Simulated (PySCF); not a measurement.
# aminodiethylborane (C₄H₁₂BN): spin-spin couplings at several levels of theory, part 3 of 3

PySCF 2.14.0. Atoms count from 0. Earlier steps stand in the parts before.

## (5) J couplings: B3LYP/6-31G*

What the job is given:

```
{"job": {"kind": "j", "xc": "B3LYP", "basis": "6-31G*"}, "charge": 0, "multiplicity": 1}
C     -1.816745    -0.797765     0.548933
C     -1.038560     0.499404     0.788931
B      0.014416     0.782573    -0.369822
N     -0.420298     1.443796    -1.525577
C      1.531824     0.329353    -0.255606
C      1.751726    -1.091836     0.258733
H     -2.553056    -0.995492     1.344756
H     -2.366287    -0.765579    -0.405671
H     -1.147167    -1.671077     0.501583
H     -0.528841     0.443409     1.766288
H     -1.752112     1.339623     0.865491
H      0.178303     1.616472    -2.322586
H     -1.364043     1.788794    -1.645115
H      2.009405     1.038614     0.448940
H      2.061916     0.471310    -1.214476
H      1.281448    -1.242373     1.243679
H      2.820715    -1.333831     0.370634
H      1.319834    -1.842774    -0.422424
```

Level: B3LYP/6-31G* indirect spin-spin coupling, non-relativistic, gas phase.

The log of the run:

```text
coarse grid: 13936 points
cycle   1  E = -239.2541066850  dE =  2.913e-01  |g| = 6.301e-01  |ddm| = 3.515e+00
cycle   2  E = -239.2098264411  dE =  4.428e-02  |g| = 7.621e-01  |ddm| = 1.371e+00
cycle   3  E = -239.3599157153  dE = -1.501e-01  |g| = 3.865e-02  |ddm| = 7.569e-01
cycle   4  E = -239.3601484628  dE = -2.327e-04  |g| = 2.413e-02  |ddm| = 5.226e-02
cycle   5  E = -239.3602768720  dE = -1.284e-04  |g| = 7.140e-03  |ddm| = 2.330e-02
cycle   6  E = -239.3602885492  dE = -1.168e-05  |g| = 1.037e-03  |ddm| = 6.563e-03
cycle   7  E = -239.3602888345  dE = -2.853e-07  |g| = 2.112e-04  |ddm| = 1.302e-03
final grid: 131496 points
cycle   8  E = -239.3103229899  dE = -2.496e-05  |g| = 7.800e-03  |ddm| = 2.226e-02
cycle   9  E = -239.3103142291  dE =  8.761e-06  |g| = 9.991e-03  |ddm| = 1.489e-02
cycle  10  E = -239.3103382526  dE = -2.402e-05  |g| = 6.284e-04  |ddm| = 8.068e-03
cycle  11  E = -239.3103383340  dE = -8.146e-08  |g| = 2.380e-04  |ddm| = 6.479e-04
cycle  12  E = -239.3103383469  dE = -1.285e-08  |g| = 3.125e-05  |ddm| = 2.137e-04
cycle  13  E = -239.3103383471  dE = -2.412e-10  |g| = 9.311e-06  |ddm| = 4.703e-05
converged SCF energy = -239.3103383471

Indirect spin-spin couplings (Hz)
  i      j    bonds     total        FC       PSO       DSO        SD
  0 C    1 C    1     42.307    42.138     0.000     0.169         -
  0 C    2 B    2     -3.325    -3.227    -0.080     0.041    -0.060
  0 C    3 N    3     -0.657    -0.638    -0.015     0.005    -0.010
  0 C    4 C    3      0.066     0.053     0.026    -0.014         -
  0 C    5 C    4      0.211     0.219    -0.021     0.013         -
  0 C    6 H    1    141.211   139.569     1.016     0.626         -
  0 C    7 H    1    140.828   139.163     1.004     0.661         -
  0 C    8 H    1    140.567   138.931     0.962     0.675         -
  0 C    9 H    2     -4.805    -4.866     0.236    -0.175         -
  0 C   10 H    2     -4.766    -4.802     0.217    -0.180         -
  0 C   11 H    4     -0.908    -0.798     0.209    -0.319         -
  0 C   12 H    4     -0.601    -0.610     0.012    -0.003         -
  0 C   15 H    5      0.544     0.475    -0.108     0.177         -
  0 C   16 H    5      0.610     0.691     0.131    -0.212         -
  0 C   17 H    5      0.320     0.292    -0.093     0.122         -
  1 C    2 B    1     69.969    70.214    -0.967     0.275     0.447
  1 C    3 N    2     -1.899    -2.010     0.108    -0.002     0.004
  1 C    4 C    2      4.895     4.966    -0.091     0.020         -
  1 C    5 C    3      0.681     0.678    -0.015     0.018         -
  1 C    6 H    2     -3.534    -3.486     0.169    -0.217         -
  1 C    7 H    2     -1.889    -1.924     0.207    -0.173         -
  1 C    8 H    2     -1.797    -1.843     0.209    -0.162         -
  1 C    9 H    1    138.654   136.610     1.180     0.863         -
  1 C   10 H    1    136.321   134.214     1.249     0.858         -
  1 C   11 H    3      6.377     6.611     0.262    -0.496         -
  1 C   12 H    3      2.349     2.387    -0.091     0.053         -
  1 C   13 H    3      0.095     0.086     0.011    -0.002         -
  1 C   14 H    3      3.625     3.743     0.193    -0.311         -
  1 C   15 H    4      0.199     0.081    -0.143     0.260         -
  1 C   16 H    4     -0.363    -0.276     0.152    -0.239         -
  2 B    3 N    1    -30.523   -32.625     2.472    -0.094    -0.277
  2 B    4 C    1     70.844    71.250    -1.086     0.273     0.408
  2 B    5 C    2     -1.922    -1.843    -0.069     0.031    -0.041
  2 B    6 H    3      7.109     7.224     0.299    -0.431     0.016
  2 B    7 H    3      1.623     1.583    -0.093     0.141    -0.009
  2 B    8 H    3      1.504     1.437    -0.112     0.177     0.001
  2 B    9 H    2     -3.727    -3.575    -0.245     0.011     0.082
  2 B   10 H    2     -4.987    -4.876    -0.154    -0.028     0.072
  2 B   11 H    2      0.427     1.907    -0.554    -0.809    -0.117
  2 B   12 H    2      0.973     2.448    -0.554    -0.803    -0.118
  2 B   13 H    2     -4.568    -4.704    -0.094     0.089     0.140
  2 B   14 H    2     -5.014    -4.771    -0.226    -0.061     0.044
  2 B   15 H    3      2.000     2.097    -0.222     0.135    -0.009
  2 B   16 H    3      8.311     8.451     0.260    -0.422     0.022
  2 B   17 H    3      1.355     1.315    -0.076     0.120    -0.005
  3 N    4 C    2     -2.257    -2.377     0.119    -0.001     0.003
  3 N    5 C    3     -1.329    -1.338    -0.028     0.019     0.018
  3 N    9 H    3     -2.980    -3.077    -0.056     0.146     0.007
  3 N   10 H    3     -1.800    -1.866     0.065    -0.022     0.023
  3 N   11 H    1    -80.158   -77.238    -2.371    -0.302    -0.247
  3 N   12 H    1    -79.999   -77.062    -2.385    -0.304    -0.248
  3 N   13 H    3     -1.258    -1.334    -0.007     0.082     0.001
  3 N   14 H    3     -2.216    -2.293     0.083    -0.036     0.031
  3 N   16 H    4     -0.258    -0.297    -0.077     0.110     0.007
  4 C    5 C    1     46.074    45.946    -0.038     0.166         -
  4 C    6 H    4     -0.234    -0.160     0.169    -0.243         -
  4 C    9 H    3      1.668     1.617    -0.070     0.122         -
  4 C   10 H    3      2.715     2.811     0.172    -0.268         -
  4 C   11 H    3      2.413     2.480    -0.109     0.043         -
  4 C   12 H    3      6.792     7.020     0.264    -0.491         -
  4 C   13 H    1    133.037   130.879     1.306     0.852         -
  4 C   14 H    1    136.476   134.403     1.219     0.854         -
  4 C   15 H    2     -2.418    -2.459     0.208    -0.167         -
  4 C   16 H    2     -3.689    -3.630     0.167    -0.225         -
  4 C   17 H    2     -1.581    -1.601     0.197    -0.178         -
  5 C    8 H    5      0.523     0.387    -0.163     0.299         -
  5 C    9 H    4      0.157     0.094    -0.070     0.133         -
  5 C   10 H    4      0.156     0.245     0.186    -0.275         -
  5 C   11 H    4     -0.370    -0.310     0.122    -0.182         -
  5 C   12 H    4      0.228     0.341     0.213    -0.326         -
  5 C   13 H    2     -5.473    -5.526     0.230    -0.178         -
  5 C   14 H    2     -2.929    -2.951     0.219    -0.197         -
  5 C   15 H    1    139.797   138.135     0.980     0.683         -
  5 C   16 H    1    140.996   139.332     1.040     0.624         -
  5 C   17 H    1    139.809   138.126     1.019     0.664         -
  6 H    7 H    2    -14.863   -13.803     1.321    -2.381         -
  6 H    8 H    2    -15.286   -14.243     1.279    -2.321         -
  6 H    9 H    3      4.358     4.695     0.106    -0.444         -
  6 H   10 H    3      4.464     4.809     0.111    -0.456         -
  6 H   11 H    5     -0.485     0.086     0.894    -1.465         -
  6 H   12 H    5     -0.304    -0.013     0.386    -0.677         -
  6 H   13 H    5     -0.232     0.131     0.601    -0.963         -
  6 H   16 H    6     -0.229     0.156     0.569    -0.955         -
  6 H   17 H    6     -0.186     0.065     0.316    -0.567         -
  7 H    8 H    2    -15.881   -14.889     1.186    -2.178         -
  7 H    9 H    3     14.826    15.919     1.585    -2.678         -
  7 H   10 H    3      3.250     3.569     0.164    -0.483         -
  7 H   11 H    5     -0.343     0.013     0.512    -0.868         -
  7 H   12 H    5      0.393     0.034    -0.728     1.088         -
  7 H   13 H    5     -0.443    -0.021     0.688    -1.109         -
  7 H   14 H    5     -0.288    -0.009     0.404    -0.682         -
  7 H   15 H    6     -0.225     0.036     0.325    -0.586         -
  7 H   16 H    6     -0.393     0.004     0.591    -0.989         -
  8 H    9 H    3      3.006     3.312     0.115    -0.421         -
  8 H   10 H    3     15.291    16.382     1.574    -2.664         -
  8 H   11 H    5     -0.379     0.050     0.595    -1.024         -
  8 H   12 H    5     -0.334     0.059     0.485    -0.877         -
  8 H   13 H    5     -0.214     0.050     0.419    -0.683         -
  8 H   15 H    6      0.777     0.001    -1.227     2.003         -
  8 H   17 H    6      0.821     0.030    -1.179     1.970         -
  9 H   10 H    2    -14.570   -13.869     1.124    -1.824         -
  9 H   11 H    4      1.043     1.791     1.095    -1.843         -
  9 H   12 H    4     -0.820    -0.200     0.854    -1.474         -
  9 H   13 H    4      0.275     0.031    -0.569     0.812         -
  9 H   14 H    4     -0.212     0.310     0.813    -1.335         -
  9 H   15 H    5      0.685    -0.120    -1.310     2.115         -
  9 H   16 H    5     -0.224     0.038     0.359    -0.621         -
  9 H   17 H    5     -0.191     0.038     0.204    -0.432         -
 10 H   11 H    4     -0.746    -0.007     1.103    -1.843         -
 10 H   13 H    4     -0.332    -0.041     0.382    -0.673         -
 10 H   15 H    5     -0.275     0.039     0.546    -0.860         -
 10 H   16 H    5     -0.638    -0.152     0.789    -1.275         -
 10 H   17 H    5     -0.362     0.077     0.701    -1.139         -
 11 H   12 H    2     -2.180    -0.951     3.922    -5.150         -
 11 H   13 H    4     -1.201    -0.830     0.368    -0.739         -
 11 H   14 H    4      0.317    -0.218    -1.170     1.706         -
 11 H   15 H    5     -0.451     0.007     0.701    -1.159         -
 11 H   16 H    5     -0.193     0.115     0.485    -0.793         -
 12 H   13 H    4     -1.332    -0.640     0.990    -1.682         -
 12 H   14 H    4     -0.345     0.398     1.117    -1.860         -
 12 H   15 H    5     -0.489    -0.038     0.687    -1.138         -
 12 H   17 H    5     -0.267     0.117     0.555    -0.939         -
 13 H   14 H    2    -16.701   -16.064     1.137    -1.775         -
 13 H   15 H    3      3.024     3.318     0.115    -0.410         -
 13 H   16 H    3      5.084     5.428     0.119    -0.463         -
 13 H   17 H    3     15.134    16.231     1.599    -2.696         -
 14 H   15 H    3     14.191    15.289     1.566    -2.664         -
 14 H   16 H    3      3.309     3.662     0.117    -0.470         -
 14 H   17 H    3      2.789     3.156     0.170    -0.537         -
 15 H   16 H    2    -15.349   -14.321     1.288    -2.316         -
 15 H   17 H    2    -15.715   -14.742     1.196    -2.169         -
 16 H   17 H    2    -14.979   -13.930     1.317    -2.366         -
```

Wall time 22 s (1 thread, shared host).

This basis has no tight s functions, so the Fermi-contact terms are rough.

Key values: J(C0,H6) 140.5 Hz, J(C1,H9) 136.1 Hz, J(N3,H11) -80.1 Hz (means over like pairs).

## (6) Run by run: spin-spin couplings

Couplings (Hz), each a mean over the pairs like the one named, with basis size and wall time:

| run | C0–H6 | C1–H9 | N3–H11 | C1–B2 | C0–C1 | B2–N3 | H9–H10 | functions | time |
| --- | --- | --- | --- | --- | --- | --- | --- | --- | --- |
| B3LYP/pcJ-0 | 112.6 | 104.2 | -69.4 | 49.3 | 24.5 | -22.3 | -14.3 | 114 | 22 s |
| B3LYP/def2-TZVP | 124.5 | 115.0 | -78.1 | 57.9 | 31.1 | -29.4 | -12.2 | 258 | 73 s |
| B3LYP/6-31G* | 140.5 | 136.1 | -80.1 | 70.4 | 44.2 | -30.5 | -15.6 | 108 | 22 s |
| measured size | – | – | – | 57.0 | – | – | – | – | – |

Measured: solution, C6D6; Z. Naturforsch. B 2015 (znb-2015-0040), 1J(13C,11B) in organoboranes and borates.

## (7) What came out

This closing draws on all 3 parts.

| quantity | value |
| --- | --- |
| point group | C1 |
| rotational constants (main isotopes) | 3.62, 2.74, 1.80 GHz |
| largest coupling of the table (B3LYP/pcJ-0) | 1J(C,H) C0–H6, 112.6 Hz |
| range of J(C0,H6), mean over like pairs | 112.6 to 140.5 Hz |

Single values in the summary come from the first run of each kind that ended normally (B3LYP/pcJ-0), which need not be the best level. The optimisation took 12 steps and gained 0.062 eV; among the close pairs (by a distance rule), B2–N3 changed most, from 1.383 to 1.401 Å. No frequency check was run at this level, so the end point may be a saddle. Of the pairs tabulated at B3LYP/pcJ-0, C0–H6 (mean over like pairs) couples most strongly (112.6 Hz; Fermi contact 110.9 Hz). Couplings across rotatable bonds belong to this one conformer; where others are populated, the observed values are averages. The one measured coupling, C1–B2, differs from the computed size by 7.7 Hz; vibrational averaging and surroundings are not included. The coupling C0–H6, as a mean over pairs of its kind, runs from 112.6 Hz (B3LYP/pcJ-0) to 140.5 Hz (B3LYP/6-31G*). For the one measured coupling, B3LYP/def2-TZVP misses least (0.86 Hz, 73 s) and B3LYP/6-31G* most (13.41 Hz, 22 s). Couplings from bases without tight functions are rough. One molecule ranks no method: errors cancel, and vibration and temperature are missing from all runs.
